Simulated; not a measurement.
# CH4AlClF2Si: single points with varied inputs

Aim: run CH4AlClF2Si under a spread of inputs, and see what each costs and gives.

The runs use an electronic-structure code, Gaussian basis; the settings change from run to run.

## Step 1: The relaxed structure

An earlier PBE0-D4 in a triple-zeta def2 set relaxation fixed the geometry.

10 atoms, charge 0, spin multiplicity 1.

Atoms are counted from 1 here; the program's logs count them from 0.

Bond lengths: F1–C2 1.406 Å, C2–Si3 1.894 Å, C2–Al4 1.962 Å, C2–H7 1.100 Å, Si3–H8 1.484 Å, Si3–H9 1.486 Å, Si3–H10 1.487 Å, Al4–F5 1.642 Å, Al4–Cl6 2.074 Å. Angles: F1–C2–Si3 109.5°, F1–C2–Al4 110.0°, F1–C2–H7 107.8°, Si3–C2–Al4 114.3°, Si3–C2–H7 107.1°, Al4–C2–H7 108.0°, C2–Si3–H8 110.7°, C2–Si3–H9 109.8°, C2–Si3–H10 107.0°, H8–Si3–H9 109.5°, H8–Si3–H10 110.5°, H9–Si3–H10 109.3°, C2–Al4–F5 117.7°, C2–Al4–Cl6 123.1°, F5–Al4–Cl6 119.2°.

Geometry (Å):

```
atom    x (Å)    y (Å)    z (Å)
  F1  -1.3240  -1.4194   0.1758
  C2  -0.5332  -0.3983  -0.3796
 Si3   1.2975  -0.7945  -0.0998
 Al4  -1.0971   1.3445   0.3224
  F5  -0.4478   2.6886  -0.3616
 Cl6  -2.4305   1.5549   1.8973
  H7  -0.7015  -0.3974  -1.4666
  H8   1.6336  -2.1357  -0.6399
  H9   1.6055  -0.7528   1.3535
 H10   2.0807   0.2588  -0.7984
```

## Step 2: PBEsol/cc-pVDZ

Contents of in.yaml:

```yaml
crystal:
  periodic: [false, false, false]
  atoms:
    - {symbol: F, position_ang: [-1.324028, -1.419380, 0.175792]}
    - {symbol: C, position_ang: [-0.533229, -0.398300, -0.379627]}
    - {symbol: Si, position_ang: [1.297455, -0.794460, -0.099758]}
    - {symbol: Al, position_ang: [-1.097123, 1.344489, 0.322424]}
    - {symbol: F, position_ang: [-0.447796, 2.688621, -0.361585]}
    - {symbol: Cl, position_ang: [-2.430518, 1.554899, 1.897305]}
    - {symbol: H, position_ang: [-0.701541, -0.397383, -1.466581]}
    - {symbol: H, position_ang: [1.633647, -2.135691, -0.639882]}
    - {symbol: H, position_ang: [1.605510, -0.752833, 1.353524]}
    - {symbol: H, position_ang: [2.080724, 0.258837, -0.798412]}
basis:
  gaussian: {orbitals: cc-pVDZ}
hamiltonian: {xc: {name: PBEsol}}
output: {forces: true}
```

Run with:

```console
dft run in.yaml --threads 4 --pin off --events-out ev --progress --plain --max-ram 10444MiB
```

Standard output (excerpt; [...] marks lines left out):

```text
Functional definition: PBEsol
  name "PBEsol"
  cite "Perdew et al., Phys. Rev. Lett. 100, 136406 (2008) doi:10.1103/PhysRevLett.100.136406"
  cite "Perdew, Burke & Ernzerhof, Phys. Rev. Lett. 77, 3865 (1996) doi:10.1103/PhysRevLett.77.3865"
  parent pbesol
[...]
1439 factors; their error is unknown
[...]
mean field -33449.61527853 eV, -1229.2506885224 hartree, gradient 1.5e-5 eV, S^2 0.000000; 0 other end points of the search recorded, 0 dependent functions left out
[...]
reference -33449.61532594 eV, -1229.2506902646 hartree; 36, 36 occupied and 80, 80 virtual orbitals, 1439 factors
Total energy: -33449.61532594 eV, -1229.2506902646 hartree
Atom 0 at    -1.324028    -1.419380     0.175792 Å, force    -0.122937    -0.161952     0.191883 eV/Å
Atom 1 at    -0.533229    -0.398300    -0.379627 Å, force    -0.092929    -0.080391     0.306801 eV/Å
Atom 2 at     1.297455    -0.794460    -0.099758 Å, force    -0.120826     0.110347     0.018023 eV/Å
Atom 3 at    -1.097123     1.344489     0.322424 Å, force    -0.238418    -1.318918     0.254307 eV/Å
Atom 4 at    -0.447796     2.688621    -0.361585 Å, force     0.657907     1.422250    -0.694903 eV/Å
Atom 5 at    -2.430518     1.554899     1.897305 Å, force    -0.454891     0.084737     0.530057 eV/Å
Atom 6 at    -0.701541    -0.397383    -1.466581 Å, force    -0.067430     0.069383    -0.666629 eV/Å
Atom 7 at     1.633647    -2.135691    -0.639882 Å, force     0.086187    -0.423733    -0.165619 eV/Å
Atom 8 at     1.605510    -0.752833     1.353524 Å, force     0.093503    -0.007817     0.434251 eV/Å
Atom 9 at     2.080724     0.258837    -0.798412 Å, force     0.259833     0.306094    -0.208171 eV/Å
Dipole moment:     0.157142    -0.160652    -0.224952 e Å
```

Wall time 1.1 s (4 threads of Arm Neoverse V2, shared host).

Largest force 1.714 eV/Å, dipole 1.53 D.

## Step 3: LC-wPBE/def2-SVPD

This run has atoms shaken by 0.15 Å, high accuracy.

Contents of in.yaml:

```yaml
crystal:
  periodic: [false, false, false]
  atoms:
    - {symbol: F, position_ang: [-1.337115, -1.466403, 0.040675]}
    - {symbol: C, position_ang: [-0.369739, -0.399884, -0.615114]}
    - {symbol: Si, position_ang: [1.257283, -0.940777, -0.074625]}
    - {symbol: Al, position_ang: [-1.013060, 1.480891, 0.439604]}
    - {symbol: F, position_ang: [-0.331555, 2.669691, -0.275866]}
    - {symbol: Cl, position_ang: [-2.406941, 1.879166, 1.924063]}
    - {symbol: H, position_ang: [-0.755582, -0.333498, -1.496678]}
    - {symbol: H, position_ang: [1.760407, -2.123705, -0.735307]}
    - {symbol: H, position_ang: [1.538914, -0.854070, 1.129654]}
    - {symbol: H, position_ang: [2.410466, 0.394960, -1.242431]}
basis:
  gaussian: {orbitals: def2-SVPD}
hamiltonian: {xc: {name: LC-wPBE}}
accuracy: high
output: {forces: true}
```

The command is unchanged.

Standard output (excerpt; [...] marks lines left out):

```text
Functional definition: LC-wPBE
  name "LC-wPBE"
  cite "Vydrov & Scuseria, J. Chem. Phys. 125, 234109 (2006) doi:10.1063/1.2409292"
  cite "Heyd & Scuseria, J. Chem. Phys. 120, 7274 (2004) doi:10.1063/1.1668634"
  cite "Ernzerhof & Perdew, J. Chem. Phys. 109, 3313 (1998) doi:10.1063/1.476928"
  cite "Perdew, Burke & Ernzerhof, Phys. Rev. Lett. 77, 3865 (1996) doi:10.1103/PhysRevLett.77.3865"
  parent pbe
[...]
3395 factors; integrals over basis functions are off by at most 3.9e-9 eV
1055 factors; integrals over basis functions are off by at most 1.8e-9 eV
[...]
mean field -33507.81445821 eV, -1231.3894689268 hartree, gradient 4.5e-8 eV, S^2 0.000000; 0 other end points of the search recorded, 0 dependent functions left out
[...]
reference -33507.81445821 eV, -1231.3894689268 hartree; 36, 36 occupied and 137, 137 virtual orbitals, 3395 factors
Total energy: -33507.81445821 eV, -1231.3894689268 hartree
Atom 0 at    -1.337115    -1.466403     0.040675 Å, force     1.534880     1.525987    -0.874362 eV/Å
Atom 1 at    -0.369739    -0.399884    -0.615114 Å, force    -1.857047     0.177596     9.089834 eV/Å
Atom 2 at     1.257283    -0.940777    -0.074625 Å, force     1.563614     1.736460   -10.127836 eV/Å
Atom 3 at    -1.013060     1.480891     0.439604 Å, force    -1.320990    -5.480744     0.646196 eV/Å
Atom 4 at    -0.331555     2.669691    -0.275866 Å, force     2.136805     3.993259    -2.130704 eV/Å
Atom 5 at    -2.406941     1.879166     1.924063 Å, force     0.042055    -0.219634     0.049220 eV/Å
Atom 6 at    -0.755582    -0.333498    -1.496678 Å, force    -1.902730     0.427683    -6.439447 eV/Å
Atom 7 at     1.760407    -2.123705    -0.735307 Å, force     0.066935    -0.914326    -0.059536 eV/Å
Atom 8 at     1.538914    -0.854070     1.129654 Å, force     1.545561     0.678285     7.702119 eV/Å
Atom 9 at     2.410466     0.394960    -1.242431 Å, force    -1.809084    -1.924566     2.144515 eV/Å
Dipole moment:     0.012843    -0.024462     0.114682 e Å
```

Wall time 9 s (4 threads of Arm Neoverse V2, shared host); peak memory 1.1 GiB.

Largest force 10.394 eV/Å, dipole 0.57 D.

## Step 4: wPBEh/cc-pVTZ

Contents of in.yaml:

```yaml
crystal:
  periodic: [false, false, false]
  atoms:
    - {symbol: F, position_ang: [-1.324028, -1.419380, 0.175792]}
    - {symbol: C, position_ang: [-0.533229, -0.398300, -0.379627]}
    - {symbol: Si, position_ang: [1.297455, -0.794460, -0.099758]}
    - {symbol: Al, position_ang: [-1.097123, 1.344489, 0.322424]}
    - {symbol: F, position_ang: [-0.447796, 2.688621, -0.361585]}
    - {symbol: Cl, position_ang: [-2.430518, 1.554899, 1.897305]}
    - {symbol: H, position_ang: [-0.701541, -0.397383, -1.466581]}
    - {symbol: H, position_ang: [1.633647, -2.135691, -0.639882]}
    - {symbol: H, position_ang: [1.605510, -0.752833, 1.353524]}
    - {symbol: H, position_ang: [2.080724, 0.258837, -0.798412]}
basis:
  gaussian: {orbitals: cc-pVTZ}
hamiltonian: {xc: {name: wPBEh}}
output: {forces: true}
```

Launched as before.

Standard output (excerpt; [...] marks lines left out):

```text
Functional definition: wPBEh
  name "wPBEh"
  cite "Heyd, Scuseria & Ernzerhof, J. Chem. Phys. 118, 8207 (2003) doi:10.1063/1.1564060"
  cite "Krukau, Vydrov, Izmaylov & Scuseria, J. Chem. Phys. 125, 224106 (2006) doi:10.1063/1.2404663"
  cite "Heyd & Scuseria, J. Chem. Phys. 120, 7274 (2004) doi:10.1063/1.1668634"
  cite "Ernzerhof & Perdew, J. Chem. Phys. 109, 3313 (1998) doi:10.1063/1.476928"
  cite "Perdew, Burke & Ernzerhof, Phys. Rev. Lett. 77, 3865 (1996) doi:10.1103/PhysRevLett.77.3865"
  parent pbe
[...]
1573 factors; their error is unknown
123 factors; integrals over basis functions are off by at most 4.9e-7 eV
[...]
mean field -33525.13085651 eV, -1232.0258348268 hartree, gradient 3.3e-5 eV, S^2 0.000000; 0 other end points of the search recorded, 0 dependent functions left out
[...]
Atom 0 at    -1.324028    -1.419380     0.175792 Å, force    -0.007158    -0.015504     0.014640 eV/Å
Atom 1 at    -0.533229    -0.398300    -0.379627 Å, force    -0.065081    -0.000362    -0.096464 eV/Å
Atom 2 at     1.297455    -0.794460    -0.099758 Å, force     0.035826    -0.011181     0.002145 eV/Å
Atom 3 at    -1.097123     1.344489     0.322424 Å, force    -0.063413    -0.309681     0.057827 eV/Å
Atom 4 at    -0.447796     2.688621    -0.361585 Å, force     0.142557     0.321709    -0.152556 eV/Å
Atom 5 at    -2.430518     1.554899     1.897305 Å, force    -0.107465     0.033537     0.122325 eV/Å
Atom 6 at    -0.701541    -0.397383    -1.466581 Å, force     0.007018    -0.001253     0.042263 eV/Å
Atom 7 at     1.633647    -2.135691    -0.639882 Å, force     0.013772    -0.037446    -0.012325 eV/Å
Atom 8 at     1.605510    -0.752833     1.353524 Å, force     0.014271    -0.002502     0.038251 eV/Å
Atom 9 at     2.080724     0.258837    -0.798412 Å, force     0.029674     0.022682    -0.016107 eV/Å
Dipole moment:     0.176298    -0.118345    -0.239192 e Å
```

Run time: 4.7 s. Hardware: 4 threads of Arm Neoverse V2, shared host; peak memory 0.86 GiB.

Largest force 0.384 eV/Å, dipole 1.54 D.

## Step 5: wB97X/ANO-RCC-VTZP

Options: charge +1, multiplicity 2, atoms shaken by 0.03 Å, density fitting with def2-universal-jkfit.

Contents of in.yaml:

```yaml
crystal:
  periodic: [false, false, false]
  atoms:
    - {symbol: F, position_ang: [-1.376697, -1.416072, 0.191066]}
    - {symbol: C, position_ang: [-0.542644, -0.438081, -0.381294]}
    - {symbol: Si, position_ang: [1.282795, -0.777685, -0.138902]}
    - {symbol: Al, position_ang: [-1.020303, 1.347084, 0.332999]}
    - {symbol: F, position_ang: [-0.461654, 2.735965, -0.335724]}
    - {symbol: Cl, position_ang: [-2.436771, 1.560459, 1.931681]}
    - {symbol: H, position_ang: [-0.702874, -0.443767, -1.437909]}
    - {symbol: H, position_ang: [1.649449, -2.143022, -0.655954]}
    - {symbol: H, position_ang: [1.557830, -0.794550, 1.392737]}
    - {symbol: H, position_ang: [2.080093, 0.273903, -0.766821]}
basis:
  gaussian: {orbitals: ANO-RCC-VTZP, fitting: {mean_field: def2-universal-jkfit}}
total_charge: 1
magnetization: {spin_polarized: true, initial_magnetization: 1}
hamiltonian: {xc: {name: wB97X}}
output: {forces: true}
```

Launched as before.

Standard output (excerpt; [...] marks lines left out):

```text
Functional definition: wB97X
  name "wB97X"
  cite "Chai & Head-Gordon, J. Chem. Phys. 128, 084106 (2008) doi:10.1063/1.2834918"
  cite "Becke, J. Chem. Phys. 107, 8554 (1997) doi:10.1063/1.475007"
[...]
  # The coefficients of nought are those of the uniform gas.
[...]
      + exact_x_lr(omega)
[...]
      + integral(e_c_pw_opposite_spin*poly(b97_u_opposite, 1, cos1, cos2, cos3, cos4))
685 factors; integrals over basis functions are off by at most 9.9e-1 eV
685 factors; integrals over basis functions are off by at most 2.3e-4 eV
[...]
mean field -33601.13883333 eV, -1234.8190764548 hartree, gradient 5.9e-5 eV, S^2 0.756555; 4 other end points of the search recorded, 0 dependent functions left out
[...]
reference -33601.13877834 eV, -1234.8190744342 hartree; 36, 35 occupied and 212, 213 virtual orbitals, 685 factors
Total energy: -33601.13877834 eV, -1234.8190744342 hartree
Relativity: scalar
Atom 0 at    -1.376697    -1.416072     0.191066 Å, force     1.734009     2.214469    -1.060789 eV/Å
Atom 1 at    -0.542644    -0.438081    -0.381294 Å, force    -2.407069    -3.635939     0.258725 eV/Å
Atom 2 at     1.282795    -0.777685    -0.138902 Å, force     3.135597    -0.656442     2.864172 eV/Å
Atom 3 at    -1.020303     1.347084     0.332999 Å, force    -1.694489     2.643390     2.376110 eV/Å
Atom 4 at    -0.461654     2.735965    -0.335724 Å, force     0.204248    -0.922515    -0.191192 eV/Å
Atom 5 at    -2.436771     1.560459     1.931681 Å, force     1.307272    -0.622011    -1.460752 eV/Å
Atom 6 at    -0.702874    -0.443767    -1.437909 Å, force    -0.809768     0.161066    -1.047392 eV/Å
Atom 7 at     1.649449    -2.143022    -0.655954 Å, force    -0.770145     0.309778    -0.199779 eV/Å
Atom 8 at     1.557830    -0.794550     1.392737 Å, force    -0.389772     0.134862    -1.239910 eV/Å
Atom 9 at     2.080093     0.273903    -0.766821 Å, force    -0.309883     0.373342    -0.299194 eV/Å
Dipole moment:     0.700061    -0.811089    -0.676306 e Å
```

It took 32 s on 4 threads of Arm Neoverse V2, shared host; peak memory 1.3 GiB.

Largest force 4.368 eV/Å, ⟨S²⟩ 0.757.

(Part 1 of 2 ends here.)
